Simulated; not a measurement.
**SnPb3Se4: further runs on a relaxed guess**

The task, for SnPb3Se4: see whether it has a gap, which orbitals make up the states near it and how charge is shared and see how the gap depends on the functional.

Program: an electronic-structure code. Level of theory: DFT PBE, scalar-relativistic, plane waves, PAW, unless a step names another level. These are calculated values, not measurements.

### 1 The structure to begin with

The structure is tetragonal, space group P4/mmm (No. 123). Conventional cell: a = 4.371 Å, b = 4.371 Å, c = 12.363 Å, α = 90.00°, β = 90.00°, γ = 90.00°. Sn (site symmetry 4/mmm) has 6 Se at 3.04 to 3.09 Å as nearest neighbours. Pb (site symmetry 4mm) has 6 Se at 3.08 to 3.11 Å as nearest neighbours. Pb (site symmetry 4/mmm) is surrounded by 6 Se at 3.09 to 3.14 Å. Se (site symmetry 4/mmm) is surrounded by 6 Pb at 3.09 to 3.11 Å. Se (site symmetry 4mm) has 1 Sn at 3.04 Å and 5 Pb at 3.09 to 3.14 Å as nearest neighbours. Se (site symmetry 4/mmm) is surrounded by 2 Pb at 3.08 Å and 4 Sn at 3.09 Å.

As a file:

```cif
data_structure
_symmetry_space_group_name_H-M 'P4/mmm'
_symmetry_Int_Tables_number 123
_cell_length_a 4.3712
_cell_length_b 4.3712
_cell_length_c 12.3634
_cell_angle_alpha 90.000
_cell_angle_beta 90.000
_cell_angle_gamma 90.000
_cell_volume 236.23
loop_
_atom_site_label
_atom_site_type_symbol
_atom_site_symmetry_multiplicity
_atom_site_Wyckoff_symbol
_atom_site_fract_x
_atom_site_fract_y
_atom_site_fract_z
_atom_site_occupancy
Sn1 Sn 1 d 0.50000 0.50000 0.50000 1
Pb1 Pb 2 g 0.00000 0.00000 0.74874 1
Pb2 Pb 1 c 0.50000 0.50000 0.00000 1
Se1 Se 1 a 0.00000 0.00000 0.00000 1
Se2 Se 2 h 0.50000 0.50000 0.25395 1
Se3 Se 1 b 0.00000 0.00000 0.50000 1
```

The cell was relaxed beforehand at this level, from a generated guess; it needn't be the stable form of this composition. At a tolerance of 0.05 Å it has space group P4/mmm (No. 123); it has 29.53 Å³/atom, an uncorrected energy of -0.53 eV/atom over the elements.

### 2 Bands, states and charges

input.yaml

```yaml
crystal:
  lattice:
    - [4.3711704721, 0.0, 0.0]
    - [0.0, 4.3711704721, 0.0]
    - [0.0, 0.0, 12.3633831742]
  atoms:
    - { symbol: Sn, position: [0.5, 0.5, 0.5] }
    - { symbol: Pb, position: [0.0, 0.0, 0.74873979] }
    - { symbol: Pb, position: [0.5, 0.5, 0.0] }
    - { symbol: Pb, position: [0.0, 0.0, 0.25126021] }
    - { symbol: Se, position: [0.0, 0.0, 0.0] }
    - { symbol: Se, position: [0.5, 0.5, 0.253953059] }
    - { symbol: Se, position: [0.0, 0.0, 0.5] }
    - { symbol: Se, position: [0.5, 0.5, 0.746046941] }
basis:
  ecutwfc: 420
kpoints:
  mp_grid: { grid: [10, 10, 4] }
  band_path:
    path:
      - [[0.0, 0.0, 0.0], [0.0, 0.5, 0.0], [0.5, 0.5, 0.0], [0.0, 0.0, 0.0], [0.0, 0.0, 0.5], [0.0, 0.5, 0.5], [0.5, 0.5, 0.5], [0.0, 0.0, 0.5]]
      - [[0.0, 0.5, 0.0], [0.0, 0.5, 0.5]]
      - [[0.5, 0.5, 0.0], [0.5, 0.5, 0.5]]
    npoints: 14
hamiltonian:
  xc: pbe
scf:
  occupations: { method: gaussian, width: 0.1 }
  n_extra_bands: 20
output:
  forces: true
  stress: true
  eigenvalues: true
  populations: true
  dos: { projected: true, de: 0.02, nscf_kmesh: { grid: [12, 12, 5] } }
  bader: true
  write_density: true
  write_potential: true
  elf: true
  volumetric_format: npy
```

On the command line:

```bash
> dft run input.yaml --threads 1 --pin off --max-ram 2560MiB --backend cpu --events-out ev --progress --plain --runs-dir out
```

What it wrote:

```text
Warning: RAYON_NUM_THREADS=1 ignored (pool sized by the plan → 1); use --threads N
scf.n_extra_bands = 20 over 60 filled bands (N_el = 120.0): the run solves 80 bands
Engine: dft, x86_64-unknown-linux-gnu
Pseudopotentials: kind: paw
Pseudopotential: Sn, paw, valence charge 14, recommended cutoff 420 eV (normal), Sn.paw
Pseudopotential: Pb, paw, valence charge 14, recommended cutoff 420 eV (normal), Pb.paw
Pseudopotential: Se, paw, valence charge 16, recommended cutoff 420 eV (normal), Se.paw
Functional definition: PBE
  parameter kappa = 0.804
  parameter beta = 0.06672455060314922
  exchange = pbe_x(kappa = kappa, mu = beta*pi^2/3)
  correlation = pbe_c(beta = beta)
Crystal: 8 atoms, lattice volume = 236.229 Å³
Basis set: ecut = 420 eV, 4649 PW (Γ), exchange–correlation on 60×60×180 points (8 copies of the dense FFT grid, shifted against one another)
Bands: 80, of which v1, the nominal top of the filled ones, is band 60 counted from 1 (59 counted from 0)
Symmetry: 16 space group operations
Space group: P4/mmm (ITA 123), of the structure as read, at distance tolerance 6.2e-5 Å
k-points: 63 of 400
Non-local potential: Sn, projectors of the file, l = 0: 2, l = 1: 2, l = 2: 2, l = 3: 2
Non-local potential: Pb, projectors of the file, l = 0: 2, l = 1: 2, l = 2: 2, l = 3: 2
Non-local potential: Se, projectors of the file, l = 0: 2, l = 1: 2, l = 2: 3, l = 3: 1
PAW form: soft (Blöchl's): semilocal exchange-correlation on the pseudo side does not see the compensation charge
PAW one-centre angular grid: Sn, 590 points (default); XC on 64 Gauss nodes
PAW one-centre angular grid: Pb, 590 points (default); XC on 64 Gauss nodes
PAW one-centre angular grid: Se, 590 points (default); XC on 64 Gauss nodes
Initial density: superposition of atomic densities (neutral atoms: chi_scale 0, normalization atom), corrected by the library's trained network
Initial wavefunctions: pseudopotential atomic-orbital guess
Functional: x = pbe(κ = 0.804, μ = 0.2195149727645171), c = pbe(β = 0.06672455060314922)
SCF iter   1: F=—  HF=-63623.999558 eV  |F-HF|=—  |Δ(HF+E_count)|=         —  Δρ=6.61e-4  dr2=1.47e-3  ethr=1.77e-3  ⟨swp⟩=9.4  Hψ=22885  notcnv=0  defer=152
preconditioner: auto → Resta (q_TF=auto, 2.437 Å⁻¹)  ε∞=2.7  [insulator: Δε(μ)=0.284 eV  Ē_g=16.628 eV  σ=0.100 eV  W_gap=0.61  n_scr=56 (ndim 8)  ℏωp=21.6 eV  f_vac=0.024  D(μ)=0.15/eV (n_scr^D=0)  ε∞_Penn≈2.7]
SCF iter   2: F=—  HF=-63623.995991 eV  |F-HF|=—  |Δ(HF+E_count)|=   3.57e-3  Δρ=4.74e-4  dr2=3.89e-4  ethr=1.22e-6  ⟨swp⟩=2.1  Hψ=9622  notcnv=0  defer=165
SCF iter   3: F=—  HF=-63623.996043 eV  |F-HF|=—  |Δ(HF+E_count)|=   5.16e-5  Δρ=2.37e-4  dr2=1.05e-4  ethr=3.25e-7  ⟨swp⟩=2.0  Hψ=7897  notcnv=0  defer=165
SCF iter   4: F=—  HF=-63623.996115 eV  |F-HF|=—  |Δ(HF+E_count)|=   7.23e-5  Δρ=6.63e-5  dr2=2.88e-5  ethr=8.79e-8  ⟨swp⟩=2.1  Hψ=6850  notcnv=0  defer=165
SCF iter   5: F=—  HF=-63623.995945 eV  |F-HF|=—  |Δ(HF+E_count)|=   1.71e-4  Δρ=3.79e-5  dr2=3.89e-6  ethr=2.40e-8  ⟨swp⟩=2.0  Hψ=4889  notcnv=0  defer=165
SCF iter   6: F=—  HF=-63623.995946 eV  |F-HF|=—  |Δ(HF+E_count)|=   6.38e-7  Δρ=1.07e-5  dr2=4.72e-7  ethr=3.24e-9  ⟨swp⟩=2.0  Hψ=6691  notcnv=0  defer=165
SCF iter   7: F=-63623.995946 eV  HF=-63623.995946 eV  |F-HF|=5.18e-8  |Δ(HF+E_count)|=   8.21e-9  Δρ=5.03e-6  dr2=5.09e-8  ethr=8.33e-11  ⟨swp⟩=17.0  Hψ=46427  notcnv=0
SCF 1 converged in 7 iterations: F = -63623.995946 eV  dr2 = 5.09e-8
  Residual-converged pass: ⟨swp⟩=1.1  Hψ=5296  notcnv=0  max |occ|·‖R‖ = 7.0e-9 eV (tolerance 1.0e-8 eV)  dr2=5.09e-8  dr2_onsite=7.17e-9  max |Δocc| = 6.7e-14
NSCF: frozen V_eff on 129 k-points
NSCF: frozen V_eff on 84 k-points
SCF converged after 7 iterations
Free energy (F): -63623.995946 eV
Harris-Foulkes:  -63623.995946 eV  (|F-HF|=5.18e-8)
Internal energy: -63623.995180 eV  (E = F + TS)
E sigma→0 (E₀):  -63623.995563 eV
Entropy (-TS):   -0.000765 eV (-0.096 meV/atom)
Fermi energy:    8.670436 eV
--- Per-component energies (eV) ---
  E_band       = -1814.222493
  E_kinetic    = 1517.447162
  E_local      = -14184.363494  (includes V_loc(G=0)·N_el)
  E_nonlocal   = -1366.424943
  E_hartree    = 6785.945804
  E_xc         = -1463.107684
  E_vxc        = -886.741764  (∫ρ·V_xc dr)
  E_paw        = -42987.726324  (= ΣΔE_a)
  E_vpaw       = -466.015067  (= ΣTr[D̂ρ^β])
  E_aug_tail   = -0.002276  (compensation charges beyond the density's cutoff)
  E_ewald      = -11925.763425
  E_smearing   = -0.000765  (= −TS)
  E_closure    = -0.000000  (closes the sum)
  Σ components = -63623.995946   (vs F -63623.995946, Δ=0.00e0)
--- Forces (eV/Å), atoms counted from 1 ---
  atom   1  Sn    -0.00000000    -0.00000000     0.00000000
  atom   2  Pb     0.00000000     0.00000000    -0.00178712
  atom   3  Pb    -0.00000000    -0.00000000    -0.00000000
  atom   4  Pb    -0.00000000     0.00000000     0.00178712
  atom   5  Se    -0.00000000    -0.00000000     0.00000000
  atom   6  Se    -0.00000000     0.00000000    -0.00392360
  atom   7  Se    -0.00000000     0.00000000     0.00000000
  atom   8  Se     0.00000000     0.00000000     0.00392360
  max |Σ_I F_I| component: 8.67e-19 eV/Å
--- Stress (GPa, compression-positive) ---
        0.002303      -0.000000       0.000000
       -0.000000       0.002303       0.000000
        0.000000       0.000000      -0.009416
  P = ⅓ Tr σ = -0.0016 GPa (-0.016 kbar)
--- Band table (eV; the first three rows and the last of 63) ---
  k-point 0: bands = ["-38.8411", "-38.8400", "-38.8317", "-38.8317", "-38.8308", "-38.7775", "-38.7775", "-38.7739", "-38.7739", "-38.7739", "-38.7739", "-38.7709", "-38.7709", "-38.7688", "-38.7688", "-38.7593", "-38.7572", "-38.7571", "-38.7555", "-38.7555", "-13.0350", "-13.0332", "-13.0245", "-13.0245", "-13.0228", "-8.5426", "-8.4857", "-8.4799", "-8.4671", "-8.4642", "-8.4638", "-8.4638", "-8.4522", "-8.4513", "-8.4306", "-8.4297", "-8.4245", "-8.4245", "-8.4194", "-8.4194", "-4.9451", "-4.4282", "-4.3783", "-3.7079", "1.0367", "1.0627", "1.5423", "2.7381", "3.6203", "5.3006", "5.3006", "5.9022", "5.9022", "5.9051", "5.9051", "6.5806", "6.6099", "6.6099", "6.8320", "6.9302", "10.6247", "10.7442", "12.0699", "12.7265", "12.7265", "12.8695", "12.8951", "13.0382", "13.0590", "13.0590", "13.0612", "13.0612", "13.7748", "13.7748", "14.2295", "14.8274", "14.8274", "14.8482", "16.6818", "16.7002"]
  k-point 1: bands = ["-38.8411", "-38.8400", "-38.8317", "-38.8317", "-38.8308", "-38.7775", "-38.7775", "-38.7739", "-38.7739", "-38.7739", "-38.7739", "-38.7709", "-38.7709", "-38.7688", "-38.7688", "-38.7593", "-38.7572", "-38.7571", "-38.7555", "-38.7555", "-13.0350", "-13.0332", "-13.0245", "-13.0245", "-13.0228", "-8.5415", "-8.4857", "-8.4841", "-8.4642", "-8.4640", "-8.4638", "-8.4638", "-8.4521", "-8.4513", "-8.4306", "-8.4297", "-8.4243", "-8.4243", "-8.4195", "-8.4195", "-4.9093", "-4.6260", "-4.1576", "-3.7666", "0.9501", "1.1400", "1.5400", "2.6507", "3.9365", "5.3432", "5.3432", "5.6637", "5.6637", "5.7564", "6.1578", "6.1578", "6.5529", "6.5529", "6.8382", "7.6035", "10.2057", "11.7574", "12.1150", "12.1965", "12.5880", "12.6726", "12.6726", "12.9564", "12.9564", "13.2457", "13.2457", "13.4246", "13.6959", "13.6959", "13.8498", "14.5366", "15.0907", "15.0907", "16.7290", "16.7290"]
  k-point 2: bands = ["-38.8411", "-38.8400", "-38.8317", "-38.8317", "-38.8308", "-38.7775", "-38.7775", "-38.7739", "-38.7739", "-38.7739", "-38.7739", "-38.7709", "-38.7709", "-38.7688", "-38.7688", "-38.7593", "-38.7572", "-38.7571", "-38.7555", "-38.7555", "-13.0350", "-13.0332", "-13.0245", "-13.0245", "-13.0228", "-8.5404", "-8.4874", "-8.4857", "-8.4642", "-8.4639", "-8.4639", "-8.4618", "-8.4521", "-8.4513", "-8.4306", "-8.4297", "-8.4242", "-8.4242", "-8.4196", "-8.4196", "-4.8223", "-4.7772", "-3.9500", "-3.9100", "0.9147", "1.1508", "1.5630", "2.5660", "4.6122", "4.8305", "5.4504", "5.4504", "5.4876", "5.4876", "6.3582", "6.3582", "6.4214", "6.4214", "7.3136", "7.4078", "10.9068", "11.0057", "12.1943", "12.4069", "12.6319", "12.6319", "12.8320", "12.9089", "12.9089", "12.9898", "13.4661", "13.4661", "13.5177", "13.5177", "13.9177", "14.0213", "15.6610", "15.6610", "15.9007", "15.9007"]
  k-point 62: bands = ["-38.8411", "-38.8399", "-38.8317", "-38.8317", "-38.8308", "-38.7774", "-38.7774", "-38.7739", "-38.7739", "-38.7739", "-38.7739", "-38.7709", "-38.7709", "-38.7687", "-38.7687", "-38.7594", "-38.7571", "-38.7570", "-38.7555", "-38.7555", "-13.0378", "-13.0267", "-13.0267", "-13.0265", "-13.0185", "-8.5604", "-8.5368", "-8.5166", "-8.4755", "-8.4755", "-8.4553", "-8.4471", "-8.4374", "-8.4337", "-8.4322", "-8.4322", "-8.4239", "-8.4239", "-8.4046", "-8.4046", "-3.7870", "-3.6637", "-3.6610", "-3.6574", "0.6993", "0.7045", "0.7321", "2.1499", "3.8012", "3.8012", "3.8296", "3.8296", "4.9461", "4.9461", "5.0209", "5.0209", "6.1218", "6.2392", "6.2543", "6.4466", "11.9537", "12.0158", "12.1088", "12.1682", "12.4703", "12.4703", "12.5048", "12.5048", "13.8604", "13.8604", "13.9143", "13.9143", "14.3032", "14.3032", "14.3590", "14.3590", "18.3272", "18.3272", "18.3827", "18.3827"]
--- Löwdin populations: 8 sites ---
  site symbol       q [e]
     0     Sn     13.5979
     1     Pb     13.5455
     2     Pb     13.5523
     3     Pb     13.5455
     4     Se     16.4022
     5     Se     16.3923
     6     Se     16.3666
     7     Se     16.3923
  spilling = 0.001713 (of n_electrons = 120.000000)
--- Bader charges: 8 sites ---
  site symbol  charge [e]  shift [e]
     0     Sn      0.8746     0.0000
     1     Pb      0.8867     0.0000
     2     Pb      0.8745     0.0000
     3     Pb      0.8867     0.0000
     4     Se     -0.8845     0.0000
     5     Se     -0.8819     0.0000
     6     Se     -0.8741     0.0000
     7     Se     -0.8819     0.0000
  estimated error of the sums over rays = 2.8e-4 e
```

Wall time 7.9 min (1 thread of Intel Xeon at 2.50GHz (Skylake/Cascade Lake), shared host); peak memory 1.6 GiB.

Site by site:

```
atom  Löwdin electrons  Bader charge (e)  Bader volume (Å³)
 Sn1             13.60             +0.87               25.7
 Pb2             13.55             +0.89               26.6
 Pb3             13.55             +0.87               27.0
 Pb4             13.55             +0.89               26.6
 Se5             16.40             -0.88               32.7
 Se6             16.39             -0.88               32.6
 Se7             16.37             -0.87               32.5
 Se8             16.39             -0.88               32.6
```

The Löwdin counts miss 0.21 of the 120 electrons, which the atomic orbitals do not span, so they are no charges.

From bands.tsv, the levels nearest the Fermi level at the path's corners, in eV from the Fermi level:

| point | band 57 | band 58 | band 59 | band 60 | band 61 | band 62 | band 63 | band 64 |
| --- | --- | --- | --- | --- | --- | --- | --- | --- |
| Γ | -2.06 | -2.06 | -1.84 | -1.74 | 1.95 | 2.07 | 3.40 | 4.06 |
| X | -1.06 | -0.94 | -0.36 | 0.02 | 0.03 | 0.04 | 1.00 | 1.12 |
| M | -3.37 | -3.36 | -1.05 | -0.97 | 1.46 | 1.61 | 3.42 | 3.42 |
| Γ | -2.06 | -2.06 | -1.84 | -1.74 | 1.95 | 2.07 | 3.40 | 4.06 |
| Z | -2.25 | -2.25 | -1.36 | -1.26 | 2.24 | 2.33 | 3.52 | 3.74 |
| R | -0.86 | -0.85 | -0.85 | -0.42 | 0.58 | 0.62 | 0.66 | 0.69 |
| A | -2.55 | -2.43 | -2.42 | -2.22 | 3.28 | 3.35 | 3.44 | 3.50 |
| Z | -2.25 | -2.25 | -1.36 | -1.26 | 2.24 | 2.33 | 3.52 | 3.74 |
| X | -1.06 | -0.94 | -0.36 | 0.02 | 0.03 | 0.04 | 1.00 | 1.12 |
| R | -0.86 | -0.85 | -0.85 | -0.42 | 0.58 | 0.62 | 0.66 | 0.69 |
| M | -3.37 | -3.36 | -1.05 | -0.97 | 1.46 | 1.61 | 3.42 | 3.42 |
| A | -2.55 | -2.43 | -2.42 | -2.22 | 3.28 | 3.35 | 3.44 | 3.50 |

Counts of states by energy window (eV from the Fermi level), total and by projection:

```
from  to  total  Sn 5p  Pb 6p  Se 4p
  -8  -7   2.14   0.01   0.01   0.37
  -7  -6   1.15   0.01   0.01   0.22
  -6  -5   0.01   0.00   0.00   0.01
  -5  -4   2.33   0.25   0.69   1.31
  -4  -3   5.98   0.50   1.40   3.86
  -3  -2   7.88   0.43   1.25   5.83
  -2  -1   6.28   0.19   0.57   4.75
  -1   0   1.52   0.08   0.10   1.00
   0   1   1.14   0.26   0.57   0.12
   1   2   5.16   1.10   2.94   0.56
   2   3   5.25   0.89   2.96   0.99
   3   4   7.70   1.17   3.35   1.80
   4   5   4.92   0.56   2.05   1.44
   5   6   3.39   0.15   0.64   0.41
```

A further 93 or so states lie below the table's range.

Density in a lattice plane of the grid's cell (edges 4.37 and 12.36 Å, at 0.500 of the third edge), which holds Sn and Pb and Se.

Values in e/Å³, 12 rows by 6 columns:
```
 0.02  0.05  0.24  0.62  0.24  0.05
 0.02  0.05  0.24  0.46  0.24  0.05
 0.05  0.15  1.64 40.56  1.64  0.15
 0.02  0.06  0.29  0.62  0.29  0.06
 0.02  0.05  0.20  0.48  0.20  0.05
 0.05  0.12  1.98 16.47  1.98  0.12
 0.02  0.05  0.20  0.48  0.20  0.05
 0.02  0.06  0.29  0.62  0.29  0.06
 0.05  0.15  1.64 40.56  1.64  0.15
 0.02  0.05  0.24  0.46  0.24  0.05
 0.02  0.05  0.24  0.62  0.24  0.05
 0.05  0.13  2.16 10.27  2.16  0.13
```
Columns run along the first of these edges and rows up along the second, over one cell in 6 and 12 even steps from the bottom left corner. Atoms in the plane (fractional): Sn at (0.50, 0.50), Pb at (0.50, 0.00), Se at (0.50, 0.25), Se at (0.50, 0.75).

ELF in the same plane.

Values, 12 rows by 6 columns:
```
0.03 0.08 0.31 0.39 0.31 0.08
0.02 0.20 0.65 0.75 0.65 0.20
0.05 0.52 0.76 0.12 0.76 0.52
0.03 0.24 0.69 0.77 0.69 0.24
0.03 0.09 0.30 0.33 0.30 0.09
0.05 0.25 0.28 0.01 0.28 0.25
0.03 0.09 0.30 0.33 0.30 0.09
0.03 0.24 0.69 0.77 0.69 0.24
0.05 0.52 0.76 0.12 0.76 0.52
0.02 0.20 0.65 0.75 0.65 0.20
0.03 0.08 0.31 0.39 0.31 0.08
0.05 0.21 0.35 0.00 0.35 0.21
```
Columns run along the first of these edges and rows up along the second, over one cell in 6 and 12 even steps from the bottom left corner. Atoms in the plane (fractional): Sn at (0.50, 0.50), Pb at (0.50, 0.00), Se at (0.50, 0.25), Se at (0.50, 0.75).

Both are smooth fields of the valence electrons: close to the nuclei they are not physical.

Maxima of ELF outside the ion cores: 0.80 in the shell around Se, 0.8 Å from Se.

[end of part 1 of 2]
